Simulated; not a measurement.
# C5H4N2: single points with varied inputs, part 2 of 2

Gaussian basis; the settings change from run to run.

### 6 BHLYP/6-31++G**

Set apart from the defaults: multiplicity 3, restricted open-shell orbitals.

Input file in.yaml:

```yaml
crystal:
  periodic: [false, false, false]
  atoms:
    - {symbol: N, position_ang: [1.335108, -3.046194, 0.509580]}
    - {symbol: C, position_ang: [0.846780, -2.011566, 0.361196]}
    - {symbol: C, position_ang: [0.259977, -0.745396, 0.172262]}
    - {symbol: C, position_ang: [-0.894792, -0.204538, 0.700663]}
    - {symbol: C, position_ang: [-1.017258, 1.097249, 0.182372]}
    - {symbol: C, position_ang: [0.061172, 1.314876, -0.644386]}
    - {symbol: N, position_ang: [0.826335, 0.198256, -0.644575]}
    - {symbol: H, position_ang: [-1.560989, -0.708569, 1.382020]}
    - {symbol: H, position_ang: [-1.806054, 1.802669, 0.388177]}
    - {symbol: H, position_ang: [0.335662, 2.178783, -1.227874]}
    - {symbol: H, position_ang: [1.679359, 0.067529, -1.158834]}
basis:
  gaussian: {orbitals: "6-31++G**"}
magnetization: {spin_polarized: false, initial_magnetization: 2}
hamiltonian: {xc: {name: BHLYP}}
```

On the command line:

```sh
$ dft run in.yaml --threads 4 --pin off --events-out ev --progress --plain --max-ram 10444MiB
```

Output:

```text
Functional definition: BHLYP
  name "BHLYP"
  cite "Becke, J. Chem. Phys. 98, 1372 (1993) doi:10.1063/1.464304"
  cite "Becke, Phys. Rev. A 38, 3098 (1988) doi:10.1103/PhysRevA.38.3098"
  cite "Lee, Yang & Parr, Phys. Rev. B 37, 785 (1988) doi:10.1103/PhysRevB.37.785"
  parameter a = 0.5
  exchange = (1 - a)*b88_x + a*exact_x
  correlation = lyp_c
1708 factors; their error is unknown
mean field evaluation 1: about -8213.2275 eV, gradient 5.5e1 eV
mean field evaluation 2: about -8209.4518 eV, gradient 6.1e1 eV
mean field evaluation 4: about -8220.5668 eV, gradient 7.0e0 eV
mean field evaluation 8: about -8220.7195 eV, gradient 2.6e-1 eV
mean field evaluation 16: about -8220.7501 eV, gradient 3.1e-3 eV
mean field evaluation 32: about -8220.5175 eV, gradient 2.1e0 eV
mean field -8220.75006698 eV, -302.1069927370 hartree, gradient 5.9e-5 eV, S^2 2.000000; 2 other end points of the search recorded, 0 dependent functions left out
reference -8220.75029143 eV, -302.1070009854 hartree; 25, 23 occupied and 132, 134 virtual orbitals, 1708 factors
Total energy: -8220.75029143 eV, -302.1070009854 hartree
```

Wall time 6.5 s (4 threads of Arm Neoverse V1, shared host); peak memory 0.6 GiB.

### 7 B97M-V/aug-cc-pVDZ

Set apart from the defaults: multiplicity 3, atoms shaken by 0.08 Å, density fitting with cc-pVTZ-jkfit.

Input file in.yaml:

```yaml
crystal:
  periodic: [false, false, false]
  atoms:
    - {symbol: N, position_ang: [1.277250, -2.965645, 0.488720]}
    - {symbol: C, position_ang: [0.674439, -1.994774, 0.340762]}
    - {symbol: C, position_ang: [0.251276, -0.773109, 0.117981]}
    - {symbol: C, position_ang: [-0.965593, -0.332818, 0.704751]}
    - {symbol: C, position_ang: [-1.014375, 1.065525, 0.042829]}
    - {symbol: C, position_ang: [0.019463, 1.372411, -0.742775]}
    - {symbol: N, position_ang: [0.681664, 0.258764, -0.591460]}
    - {symbol: H, position_ang: [-1.596252, -0.506528, 1.490415]}
    - {symbol: H, position_ang: [-1.821044, 1.787375, 0.496645]}
    - {symbol: H, position_ang: [0.332986, 2.225576, -1.348085]}
    - {symbol: H, position_ang: [1.793785, 0.199195, -1.182571]}
basis:
  gaussian: {orbitals: aug-cc-pVDZ, fitting: {mean_field: cc-pVTZ-jkfit}}
magnetization: {spin_polarized: true, initial_magnetization: 2}
hamiltonian: {xc: {name: B97M-V}}
```

Launched as before.

Output (excerpt; [...] marks lines left out):

```text
Functional definition: B97M-V
  name "B97M-V"
  cite "Mardirossian & Head-Gordon, J. Chem. Phys. 142, 074111 (2015) doi:10.1063/1.4907719"
  cite "Becke, J. Chem. Phys. 107, 8554 (1997) doi:10.1063/1.475007"
  cite "Vydrov & Van Voorhis, J. Chem. Phys. 133, 244103 (2010) doi:10.1063/1.3521275"
  # Of w^i u^j: cxij and so on, Table III.
[...]
  gx(w, u) = cx00 + cx01*u + cx02*u^2 + (cx10 + cx11*u)*w
  gss(w, u) = css00 + css02*u^2 + css10*w + (css32*w^3 + css42*w^4)*u^2
  gos(w, u) = cos00 + cos01*u + cos03*u^3 + cos10*w + cos32*w^3*u^2
[...]
      + integral(e_c_pw_mod_opposite_spin*gos(b97_w_opposite, b97_u_opposite)) + vv10(b, c)
673 factors; integrals over basis functions are off by at most 1.8e-1 eV
[...]
mean field -8223.36484005 eV, -302.2030838750 hartree, gradient 2.0e-5 eV, S^2 2.031066; 6 other end points of the search recorded, 0 dependent functions left out
reference -8223.36497501 eV, -302.2030888345 hartree; 25, 23 occupied and 172, 174 virtual orbitals, 673 factors
Total energy: -8223.36497501 eV, -302.2030888345 hartree
```

Run time: 29 s. Hardware: 4 threads of Arm Neoverse V1, shared host; peak memory 0.67 GiB.

⟨S²⟩ 2.031.

### 8 SPW92/STO-3G

This run has coordinates scaled by 0.96, the search for lower states set to full.

Input file in.yaml:

```yaml
crystal:
  periodic: [false, false, false]
  atoms:
    - {symbol: N, position_ang: [1.281704, -2.924346, 0.489197]}
    - {symbol: C, position_ang: [0.812909, -1.931103, 0.346748]}
    - {symbol: C, position_ang: [0.249578, -0.715580, 0.165372]}
    - {symbol: C, position_ang: [-0.859000, -0.196356, 0.672637]}
    - {symbol: C, position_ang: [-0.976568, 1.053359, 0.175077]}
    - {symbol: C, position_ang: [0.058725, 1.262281, -0.618610]}
    - {symbol: N, position_ang: [0.793281, 0.190326, -0.618792]}
    - {symbol: H, position_ang: [-1.498550, -0.680227, 1.326739]}
    - {symbol: H, position_ang: [-1.733812, 1.730562, 0.372649]}
    - {symbol: H, position_ang: [0.322235, 2.091632, -1.178759]}
    - {symbol: H, position_ang: [1.612185, 0.064828, -1.112481]}
basis:
  gaussian: {orbitals: STO-3G}
hamiltonian: {xc: {name: SPW92}}
scf: {lower_state_search: full}
```

Same command.

Output:

```text
Functional definition: SPW92
  name "SPW92"
  cite "Dirac, Proc. Camb. Phil. Soc. 26, 376 (1930) doi:10.1017/S0305004100016108"
  cite "Slater, Phys. Rev. 81, 385 (1951) doi:10.1103/PhysRev.81.385"
  cite "Perdew & Wang, Phys. Rev. B 45, 13244 (1992) doi:10.1103/PhysRevB.45.13244"
  exchange = slater_x
  correlation = pw_c
549 factors; integrals over basis functions are off by at most 3.8e-5 eV
mean field evaluation 1: about -8048.8565 eV, gradient 2.8e1 eV
mean field evaluation 2: about -8048.6841 eV, gradient 2.8e1 eV
mean field evaluation 4: about -8050.7704 eV, gradient 4.3e0 eV
mean field evaluation 8: about -8050.8230 eV, gradient 4.2e-2 eV
mean field evaluation 16: about -8050.8226 eV, gradient 8.1e-5 eV
mean field -8050.82261901 eV, -295.8622742051 hartree, gradient 8.1e-5 eV, S^2 0.000000; 0 other end points of the search recorded, 0 dependent functions left out
reference -8050.82264025 eV, -295.8622749855 hartree; 24, 24 occupied and 15, 15 virtual orbitals, 549 factors
Total energy: -8050.82264025 eV, -295.8622749855 hartree
```

Run time: 0.35 s. Hardware: 4 threads of Arm Neoverse V1, shared host.

### 9 wPBEh/aug-pcseg-2

Set apart from the defaults: coordinates scaled by 0.96, high accuracy.

Edit in.yaml of step 8 so:

```diff
@@ -15,4 +15,5 @@
 basis:
-  gaussian: {orbitals: STO-3G}
-hamiltonian: {xc: {name: SPW92}}
-scf: {lower_state_search: full}
+  gaussian: {orbitals: aug-pcseg-2}
+hamiltonian: {xc: {name: wPBEh}}
+accuracy: high
+output: {forces: true}
```

Same command.

Output (excerpt; [...] marks lines left out):

```text
Functional definition: wPBEh
  name "wPBEh"
  cite "Heyd, Scuseria & Ernzerhof, J. Chem. Phys. 118, 8207 (2003) doi:10.1063/1.1564060"
  cite "Krukau, Vydrov, Izmaylov & Scuseria, J. Chem. Phys. 125, 224106 (2006) doi:10.1063/1.2404663"
  cite "Heyd & Scuseria, J. Chem. Phys. 120, 7274 (2004) doi:10.1063/1.1668634"
  cite "Ernzerhof & Perdew, J. Chem. Phys. 109, 3313 (1998) doi:10.1063/1.476928"
  cite "Perdew, Burke & Ernzerhof, Phys. Rev. Lett. 77, 3865 (1996) doi:10.1103/PhysRevLett.77.3865"
  parent pbe
[...]
5957 factors; integrals over basis functions are off by at most 3.2e-9 eV
209 factors; integrals over basis functions are off by at most 1.4e-9 eV
[...]
mean field -8222.51720692 eV, -302.1719339321 hartree, gradient 4.6e-8 eV, S^2 0.000000; 0 other end points of the search recorded, 2 dependent functions left out
[...]
Atom 1 at     0.812909    -1.931103     0.346748 Å, force    -1.518028     3.009013    -0.365642 eV/Å
Atom 2 at     0.249578    -0.715580     0.165372 Å, force     0.441141    -1.051001     0.188767 eV/Å
Atom 3 at    -0.859000    -0.196356     0.672637 Å, force    -1.554979    -0.672604     1.356758 eV/Å
Atom 4 at    -0.976568     1.053359     0.175077 Å, force    -1.761558     1.241366     0.614602 eV/Å
Atom 5 at     0.058725     1.262281    -0.618610 Å, force     0.404318     1.947510    -1.171308 eV/Å
Atom 6 at     0.793281     0.190326    -0.618792 Å, force     1.439656    -0.217252    -0.869775 eV/Å
Atom 7 at    -1.498550    -0.680227     1.326739 Å, force    -1.098264    -0.808766     1.112912 eV/Å
Atom 8 at    -1.733812     1.730562     0.372649 Å, force    -1.294816     1.150928     0.341166 eV/Å
Atom 9 at     0.322235     2.091632    -1.178759 Å, force     0.412342     1.438113    -0.941325 eV/Å
Atom 10 at     1.612185     0.064828    -1.112481 Å, force     1.798164    -0.263870    -1.089495 eV/Å
Dipole moment:    -0.091364     0.847645    -0.329520 e Å
```

Wall time 84 s (4 threads of Arm Neoverse V1, shared host); peak memory 5 GiB.

Largest force 6.440 eV/Å, dipole 4.39 D.

### 10 RPA/def2-TZVP

Set apart from the defaults: atoms shaken by 0.15 Å, high accuracy.

Input file in.yaml:

```yaml
crystal:
  periodic: [false, false, false]
  atoms:
    - {symbol: N, position_ang: [1.236929, -3.031735, 0.613401]}
    - {symbol: C, position_ang: [0.847144, -1.808270, 0.253002]}
    - {symbol: C, position_ang: [0.497902, -0.669732, -0.137545]}
    - {symbol: C, position_ang: [-0.714953, 0.052664, 0.748760]}
    - {symbol: C, position_ang: [-0.794806, 1.101323, 0.253835]}
    - {symbol: C, position_ang: [0.281564, 1.292307, -0.500381]}
    - {symbol: N, position_ang: [0.642375, 0.335718, -0.690964]}
    - {symbol: H, position_ang: [-1.416953, -0.468424, 1.202186]}
    - {symbol: H, position_ang: [-1.911093, 1.902477, 0.375942]}
    - {symbol: H, position_ang: [0.207640, 2.082727, -1.250016]}
    - {symbol: H, position_ang: [1.752663, 0.191283, -1.268489]}
basis:
  gaussian: {orbitals: def2-TZVP}
hamiltonian: {xc: {name: r2SCAN}}
correlation: {method: rpa}
accuracy: high
```

Same command.

Output (excerpt; [...] marks lines left out):

```text
Functional definition: r2SCAN
  name "r2SCAN"
  cite "Furness, Kaplan, Ning, Perdew & Sun, J. Phys. Chem. Lett. 11, 8208 (2020) doi:10.1021/acs.jpclett.0c02405"
  cite "Furness, Kaplan, Ning, Perdew & Sun, J. Phys. Chem. Lett. 11, 9248 (2020) doi:10.1021/acs.jpclett.0c03077"
  parent r2scan
[...]
4232 factors; integrals over basis functions are off by at most 1.9e-8 eV
[...]
mean field -8213.86671395 eV, -301.8540341788 hartree, gradient 3.4e-8 eV, S^2 0.000000; 1 other end points of the search recorded, 0 dependent functions left out
7 core orbitals not correlated: weight in the atoms' cores, before any rotation towards them, 1.000 or more for the frozen orbitals, at most 0.000 for the correlated occupied ones
reference -8164.46797406 eV, -300.0386639716 hartree; 17, 17 occupied and 217, 217 virtual orbitals, 4232 factors
Total energy: -8212.19566289 eV, -301.7926241850 hartree
```

It took 40 s on 4 threads of Arm Neoverse V1, shared host; peak memory 2.2 GiB.

### 11 The runs in one table

```csv
level,charge,multiplicity,geometry,functions,energy (eV),time
wB97M-V/def2-TZVP,-1,2,relaxed,241,-8228.279,25 s
PBE0/def2-SVPD,0,1,shaken,172,-8213.347,1.4 s
wB97M-V/def2-TZVPD,0,1,shaken,295,-8228.859,18 s
RPBE/cc-pVTZ,0,3,shaken,266,-8230.153,6.5 s
BHLYP/6-31++G**,0,3,relaxed,157,-8220.750,6.5 s
B97M-V/aug-cc-pVDZ,0,3,shaken,197,-8223.365,29 s
SPW92/STO-3G,0,1,scaled,39,-8050.823,0.35 s
wPBEh/aug-pcseg-2,0,1,scaled,414,-8222.517,84 s
RPA/def2-TZVP,0,1,shaken,241,-8212.196,40 s
```

### 12 What came out

The summary covers parts 1 to 2.

| quantity | value |
| --- | --- |
| runs | 9 |
| quickest | SPW92/STO-3G, 0.35 s |
| slowest | wPBEh/aug-pcseg-2, 84 s |

**Reading.** The runs differ in state or geometry as well as level, so their energies can't be set against each other. wPBEh/aug-pcseg-2 took 239 times as long as SPW92/STO-3G. The jobs differ in tasks and options as well as level.
